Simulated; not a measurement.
**LiTbH4: a trial structure relaxed**

Where does this trial cell of LiTbH4 go when cell and atoms are let free?

Program: an electronic-structure code. Level of theory: DFT PBE, scalar-relativistic, plane waves, PAW; 4f electrons in the core of a trivalent norm-conserving potential. These are calculated values, not measurements.

### 1 Starting point

Symmetry: P6/mmm, No. 191, hexagonal system. The conventional cell has a = 3.131 Å, b = 3.131 Å, c = 6.804 Å, α = 90.00°, β = 90.00°, γ = 120.00°. Li (site symmetry 6/mmm) has 12 H at 2.46 Å in its first shell of neighbours. Around Tb (site symmetry 6/mmm) lie 12 H at 2.51 Å. Around H (site symmetry 3m) lie 3 H at 1.81 Å and 3 Li at 2.46 Å and 3 Tb at 2.51 Å.

As a file:

```
Li Tb H
1.0
     3.13098    0.00000    0.00000
    -1.56549    2.71151    0.00000
     0.00000    0.00000    6.80444
Li Tb H
1 1 4
Direct
  0.00000 0.00000 0.50000
  0.00000 0.00000 0.00000
  0.33333 0.66667 0.74444
  0.33333 0.66667 0.25556
  0.66667 0.33333 0.74444
  0.66667 0.33333 0.25556
```

The cell is invented: species swapped into a database cell of HfTaB4 (P6/mmm, No. 191), with Tb on the Hf sites, Li on the Ta sites and H on the B sites. Lengths come from tabulated atomic sizes and are only a guess.

### 2 The guess as it stands, on a coarse mesh

File input.yaml:

```yaml
crystal:
  lattice:
    - [3.1309817, 0.0, 0.0]
    - [-1.56549085, 2.71150969, 0.0]
    - [0.0, 0.0, 6.80443516]
  atoms:
    - { symbol: Li, position: [0.0, 0.0, 0.5] }
    - { symbol: Tb, position: [0.0, 0.0, 0.0] }
    - { symbol: H, position: [0.33333333, 0.66666667, 0.74444085] }
    - { symbol: H, position: [0.33333333, 0.66666667, 0.25555915] }
    - { symbol: H, position: [0.66666667, 0.33333333, 0.74444085] }
    - { symbol: H, position: [0.66666667, 0.33333333, 0.25555915] }
basis:
  ecutwfc: 690
kpoints:
  mp_grid: { grid: [6, 6, 4] }
hamiltonian:
  xc: pbe
  pseudopotentials:
    kind: paw
    paw: { Tb: "pseudopotentials/pbe/nc/lanthanide_3plus/Tb.nc.paw" }
scf:
  occupations: { method: gaussian, width: 0.1 }
  lower_state_search: "off"
output:
  forces: true
  stress: true
  eigenvalues: true
```

Command:

```
$ dft run input.yaml --threads 1 --pin off --max-ram 2560MiB --backend cpu --events-out ev --progress --plain --runs-dir out
```

Standard output, cut to the lines that bear on the results:

```text
Warning: RAYON_NUM_THREADS=1 ignored (pool sized by the plan → 1); use --threads N
Tb: read from a norm-conserving record beside PAW files; such a site has no one-centre terms, and under a hybrid no exact exchange with its core (scaled_semilocal), whatever hamiltonian.pseudopotentials.frozen_core_exchange says
[...]
Pseudopotentials: kind: paw
Pseudopotential: Li, paw, valence charge 3, recommended cutoff 420 eV (normal), Li.paw
Pseudopotential: Tb, nc, valence charge 11, recommended cutoff 680.284656 eV (normal), <dir>
Pseudopotential: H, paw, valence charge 1, recommended cutoff 420 eV (normal), H.paw
Functional definition: PBE
[...]
Crystal: 6 atoms, lattice volume = 57.768 Å³
[...]
--- Forces (eV/Å), atoms counted from 1 ---
  atom   1  Li     0.00000000    -0.00000000     0.00000000
  atom   2  Tb    -0.00000000    -0.00000000     0.00000000
  atom   3  H      0.00000000     0.00000000     0.53166530
  atom   4  H      0.00000000     0.00000000    -0.53166530
  atom   5  H      0.00000000    -0.00000000     0.53166530
  atom   6  H      0.00000000    -0.00000000    -0.53166530
[...]
--- Stress (GPa, compression-positive) ---
       10.984805       0.000000      -0.000000
        0.000000      10.984805      -0.000000
       -0.000000      -0.000000     -23.857508
  P = ⅓ Tr σ = -0.6293 GPa (-6.293 kbar)
--- Band table (eV; the first three rows and the last of 21) ---
  k-point 0: bands = ["-40.5298", "-38.6664", "-15.5848", "-14.5653", "-14.5653", "-1.6607", "0.0917", "4.5330", "8.8664", "9.3011", "9.3011", "11.1100", "11.7481", "12.7531", "12.7531"]
[...]
```

Run time: 2.4 s. Hardware: 1 thread of Arm Neoverse V2, shared host; peak memory 0.31 GiB.

The probe gives pressure -0.6 GPa, largest force 0.53 eV/Å, gap on this mesh none (metal). A guess like this is first relaxed loosely on the coarse mesh.

(Part 1 of 3 ends here.)
